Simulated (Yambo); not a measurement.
The system is Si.

```
CELL_PARAMETERS angstrom
0.00000 2.72185 2.72185
2.72185 0.00000 2.72185
2.72185 2.72185 0.00000
ATOMIC_POSITIONS crystal
Si 0.50000 0.50000 0.50000
Si 0.75000 0.75000 0.75000
```

Base run:

* Program: Yambo 5.3.0
* Functional: PBE
* Potentials or basis: PseudoDojo 0.4.1 SR PBE standard
* Cutoff: 490 eV
* Density cutoff: 1959 eV
* k mesh: 6 × 6 × 6
* Occupations: fixed
* Spin: no spin polarisation

Its results: band gap on the k mesh, mean-field level 0.72 eV, indirect (least direct gap 2.55 eV).

Question: The run is repeated on the same cell with these changes: functional from PBE to PBEsol; potentials or basis from PseudoDojo 0.4.1 SR PBE standard to PseudoDojo 0.4.1 SR PBEsol standard. What comes out?

Answer: Band gap on the k mesh, mean-field level 0.61 eV, indirect (least direct gap 2.51 eV).

Caveats: this k mesh misses the band edges, so its gaps are larger than the crystal's.

Timing: of two timed runs behind this, the shorter took 2.6 s of wall time and the longer 4.4 s, on one thread of Intel Xeon 6975P-C (Granite Rapids) or Intel Xeon Platinum 8488C (Sapphire Rapids). Shared hosts. The ground-state runs before Yambo's aren't counted.
